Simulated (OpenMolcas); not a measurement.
**Os⁴⁺ among point charges: CASSCF and CASPT2 levels and susceptibility**

Aim: the splitting of the states of Os⁴⁺ in the field of 2 point charges, its lowest levels with spin-orbit coupling and its magnetic susceptibility.

Program: OpenMolcas 26.06. Level of theory: state-averaged CASSCF and CASPT2, spin-orbit coupling by RASSI with atomic mean-field integrals. These are calculated values, not measurements, unless marked.

**1. The system**

```
Species                           : Os⁴⁺ (osmium, Z = 76, 72 electrons)
Basis                             : ANO-RCC-VDZP [7s6p4d2f1g], 68 functions
Scalar Hamiltonian                : DKH2, point nucleus
Inactive shells                   : 1s 2s 2p 3s 3p 3d 4s 4p 4d 4f 5s 5p
Active space                      : 4 electrons in 5 orbitals (5d)
Some configurations of this space : 5d4
Orbitals                          : optimised for each spin and parity, averaged over all roots
```

The outer shells:

5d4
```
5d [↑ ][↑ ][↑ ][↑ ][  ]
```

The ion sits among 2 point charges of -1.3 e arranged as a linear pair (D∞h), 1.98 Å from the ion.

Each step is its own input file, run in one work folder so that later steps find the files of earlier ones. Labels, J, g values, rates, χT and fits are worked out afterwards by a script from the matrices that RASSI stores. The input lists half of the charges; inversion (Group=XYZ) makes the rest.

**2. GATEWAY and SEWARD: basis and integrals**

File a.inp:

```
&GATEWAY
Coord
1

Os 0.0 0.0 0.0
Basis=ANO-RCC-VDZP
Group=XYZ
NoMove
AngMom=0.0 0.0 0.0
AMFI
XField
1 Angstrom 0
0.000000 0.000000 1.980000 -1.300000
&SEWARD
```

The program printed:

```text
Basis set label: OS.ANO-RCC...7S6P4D2F1G.

      Electronic valence basis set:
      ------------------
      Associated Effective Charge  76.000000 au
      Associated Actual Charge     76.000000 au
      Nuclear Model: Point charge

      Shell  nPrim  nBasis  Cartesian Spherical Contaminant
         s      24       7        X
         p      21       6        X
         d      15       4                 X
         f      11       2                 X
         g       4       1                 X
                  Relativistic Douglas-Kroll-Hess integrals:
                    - DKH order of Hamiltonian: 2
                    - DKH order of Properties : 0
                  Atomic mean-field integrals
```

**3. CASSCF: quintets of even parity, 5 roots**

File a.inp:

```
&RASSCF
FileOrb=start.orb
Symmetry=1
Spin=5
nActEl=4 0 0
Inactive=15 19
Ras2=5 0
CIRoot=5 5 1
SDav=5
CIMx=300
Iter=120 100
PrWF=0.3
OrbListing=Nothing
MaxOrb=0
>>> COPY $Project.JobIph JOB001
```

start.orb holds the contracted functions of the basis, ordered by shell, or the orbitals of the step before.

The program printed, shortened:

```text
[...]
      Number of active orbitals                  5
[...]
      Spin quantum number                      2.0
[...]
      Active orbitals                            5   0
[...]
      Number of CSFs                             5
      Number of root(s) required                 5
[...]
      Convergence after  9 iterations
[...]
      Natural orbitals and occupation numbers for root  1
      sym 1:   1.000000   1.000000   0.000000   1.000000   1.000000
      Natural orbitals and occupation numbers for root  2
      sym 1:   1.000000   1.000000   1.000000   0.000000   1.000000
      Natural orbitals and occupation numbers for root  3
      sym 1:   1.000000  -0.000000   1.000000   1.000000   1.000000
::    RASSCF root number  1 Total energy: -17237.10454653
::    RASSCF root number  2 Total energy: -17237.07948324
::    RASSCF root number  3 Total energy: -17237.07948324
::    RASSCF root number  4 Total energy: -17237.03493246
::    RASSCF root number  5 Total energy: -17237.03493246
```

**4. CASSCF: triplets of even parity, 45 roots**

File a.inp:

```
&RASSCF
FileOrb=start.orb
Symmetry=1
Spin=3
nActEl=4 0 0
Inactive=15 19
Ras2=5 0
CIRoot=45 45 1
SDav=45
CIMx=300
Iter=120 100
PrWF=0.3
OrbListing=Nothing
MaxOrb=0
>>> COPY $Project.JobIph JOB002
```

The program printed, shortened:

```text
[...]
      Number of active orbitals                  5
[...]
      Spin quantum number                      1.0
[...]
      Active orbitals                            5   0
[...]
      Number of CSFs                            45
      Number of root(s) required                45
[...]
      Convergence after  7 iterations
[...]
      Natural orbitals and occupation numbers for root  1
      sym 1:   1.260609   0.663103   0.152576   0.663103   1.260609
      Natural orbitals and occupation numbers for root  2
      sym 1:   1.260609   0.663103   0.152576   0.663103   1.260609
      Natural orbitals and occupation numbers for root  3
      sym 1:   0.996256   1.000000   0.007489   1.000000   0.996256
::    RASSCF root number  1 Total energy: -17237.02505661
::    RASSCF root number  2 Total energy: -17237.02505661
::    RASSCF root number  3 Total energy: -17237.01786804
[...]
::    RASSCF root number 27 Total energy: -17236.95041459
::    RASSCF root number 28 Total energy: -17236.95041459
::    RASSCF root number 29 Total energy: -17236.94472793
::    RASSCF root number 30 Total energy: -17236.94472793
```

**5. Reference wave functions, singlets of even parity, 50 roots**

File a.inp:

```
&RASSCF
FileOrb=start.orb
Symmetry=1
Spin=1
nActEl=4 0 0
Inactive=15 19
Ras2=5 0
CIRoot=50 50 1
SDav=50
CIMx=300
Iter=120 100
PrWF=0.3
OrbListing=Nothing
MaxOrb=0
>>> COPY $Project.JobIph JOB003
```

The program printed, shortened:

```text
[...]
      Number of active orbitals                  5
[...]
      Spin quantum number                      0.0
[...]
      Active orbitals                            5   0
[...]
      Number of CSFs                            50
      Number of root(s) required                50
[...]
      Convergence after  7 iterations
[...]
      Natural orbitals and occupation numbers for root  1
      sym 1:   1.000000   1.000000   1.000000   1.000000   0.000000
      Natural orbitals and occupation numbers for root  2
      sym 1:   1.000000   1.000000   1.000000   1.000000   0.000000
      Natural orbitals and occupation numbers for root  3
      sym 1:   0.547823   0.547823   1.325852   1.325852   0.252651
::    RASSCF root number  1 Total energy: -17236.98475245
::    RASSCF root number  2 Total energy: -17236.98475245
::    RASSCF root number  3 Total energy: -17236.98097814
[...]
::    RASSCF root number 27 Total energy: -17236.91876896
::    RASSCF root number 28 Total energy: -17236.90197177
::    RASSCF root number 29 Total energy: -17236.90197177
::    RASSCF root number 30 Total energy: -17236.88857718
```

**6. State interaction with spin-orbit coupling**

File a.inp:

```
&RASSI
NrOfJobIphs=3 5 45 50
1 2 3 4 5
1 2 3 4 5 6 7 8 9 10 11 12 13 14 15 16 17 18 19 20 21 22 23 24 25 26 27
28 29 30 31 32 33 34 35 36 37 38 39 40 41 42 43 44 45
1 2 3 4 5 6 7 8 9 10 11 12 13 14 15 16 17 18 19 20 21 22 23 24 25 26 27
28 29 30 31 32 33 34 35 36 37 38 39 40 41 42 43 44 45 46 47 48 49 50
IphNames
JOB001
JOB002
JOB003
EJob
SpinOrbit
DIPRint=1.0
SOCoupling=1000.0
Subsets=2
Property=9
'ANGMOM' 1 'ANGMOM' 2 'ANGMOM' 3 'MLTPL  1' 1 'MLTPL  1' 2 'MLTPL  1' 3
'AMFI' 1 'AMFI' 2 'AMFI' 3
SOProperty=3
'ANGMOM' 1 'ANGMOM' 2 'ANGMOM' 3
```

The program printed, shortened:

```text
SPIN-FREE ENERGIES:
  (Shifted by EMIN (a.u.) =     -17237.1045465349)
 SF State       Relative EMIN(au)   Rel lowest level(eV)    D:o, cm**(-1)      L_eff
     1             0.0000000000        0.0000000000              0.0000         2.0
     2             0.0250632953        0.6820070077           5500.7575         2.0
     3             0.0250632953        0.6820070077           5500.7575         2.0
     4             0.0696140699        1.8942953449          15278.5223         2.0
     5             0.0696140699        1.8942953449          15278.5223         2.0
     6             0.0794899230        2.1630309964          17446.0215         4.3
     7             0.0794899230        2.1630309964          17446.0215         4.3
     8             0.0866784980        2.3586420887          19023.7314         4.7
     9             0.0866784980        2.3586420887          19023.7314         4.7
    10             0.0887036637        2.4137496533          19468.2039         2.9
[...]
Eigenvalues of complex Hamiltonian:
   -----------------------------------
  (Shifted by EMIN (a.u.) =     -17237.1045465349)
 SO State       Relative EMIN(au)   Rel lowest level(eV)    D:o, cm**(-1)     J-value
     1            -0.0404632020        0.0000000000              0.0000         0.9
     2            -0.0290534552        0.3104750291           2504.1500         1.3
     3            -0.0290534551        0.3104750292           2504.1500         1.3
     4            -0.0166181167        0.6488578280           5233.3913         1.8
     5            -0.0166181167        0.6488578280           5233.3913         1.8
     6             0.0008804050        1.1250168608           9073.8729         1.9
     7             0.0061633554        1.2687732642          10233.3465         2.3
     8             0.0061633554        1.2687732644          10233.3465         2.3
     9             0.0096663694        1.3640951306          11002.1692         3.2
    10             0.0125967456        1.4438347280          11645.3124         2.1
    11             0.0125967456        1.4438347280          11645.3124         2.1
[...]
```

These steps took 25 s in all on 1 thread, shared host.

States without spin-orbit coupling:

| state | degeneracy | E (cm-1) | free-ion L (%) |
| --- | --- | --- | --- |
| 5Sigma | 1 | 0 | D (100) |
| 5Pi | 2 | 5501 | D (100) |
| 5Delta | 2 | 15279 | D (100) |
| 3Phi | 2 | 17446 | H (51) |
| 3Gamma | 2 | 19024 | H (69) |
| 3Pi | 2 | 19468 | D (29) |
| 3Delta | 2 | 20836 | H (57) |
| 3Sigma | 1 | 21221 | P (54) |
| 3Delta | 2 | 22672 | F (64) |
| 3H | 2 | 23986 | H (100) |
| 3Sigma | 1 | 24106 | G (69) |
| 3Pi | 2 | 24587 | H (50) |
| 1I | 2 | 26292 | I (100) |
| 3Sigma | 1 | 26519 | H (92) |
| 1Sigma | 1 | 27120 | G (68) |
| 3Phi | 2 | 28208 | F (87) |
| 1Pi | 2 | 28475 | G (71) |
| 3Pi | 2 | 29118 | P (43) |
| 1Phi | 2 | 29216 | F (59) |
| 3Pi | 2 | 30895 | F (45) |
| 1Delta | 2 | 30969 | G (76) |
| 1H | 2 | 31737 | I (100) |
| 1Sigma | 1 | 32448 | S (55) |
| 3Sigma | 1 | 32751 | F (53) |

With spin-orbit coupling:

```tsv
E (cm-1)	Degeneracy	2S+1	g
0.0	1	5	
2504	2	5	0.00 0.00 3.90
5233	2	5	0.00 0.00 7.54
9074	1	5	
10233	2	5	0.00 0.00 4.49
11002	1	5	
11645	2	5	0.00 0.00 8.98
11889	2	5	0.00 0.00 3.12
11947	2	5	0.00 0.00 5.82
16282	1	5	
16826	1	5	
18265	2	3	0.00 0.00 6.79
19232	2	3	0.00 0.00 8.78
19446	2	3	0.00 0.00 5.03
19689	2	5	0.00 0.00 0.46
21236	2	5	0.00 0.00 3.89
22068	1	3	
22505	2	5	0.00 0.00 7.14
22760	2	3	0.00 0.00 2.50
22809	2	3	0.00 0.00 10.26
24428	2	3	0.00 0.00 3.66
25379	2	3	0.00 0.00 11.60
25526	2	3	0.00 0.00 2.25
26115	2	3	0.00 0.00 6.77
```

The table of states holds 24 of 58 computed; the rest, higher up, is left out. Principal g values are given for doublets only; a zero marks a field direction without first-order Zeeman splitting.

Powder χT (cm³ K/mol): 0.00 at 2 K, 0.00 at 5 K, 0.00 at 10 K, 0.01 at 20 K, 0.02 at 50 K, 0.05 at 100 K, 0.07 at 150 K, 0.10 at 200 K, 0.12 at 250 K, 0.15 at 300 K.

(Continued in part 2 of 2.)
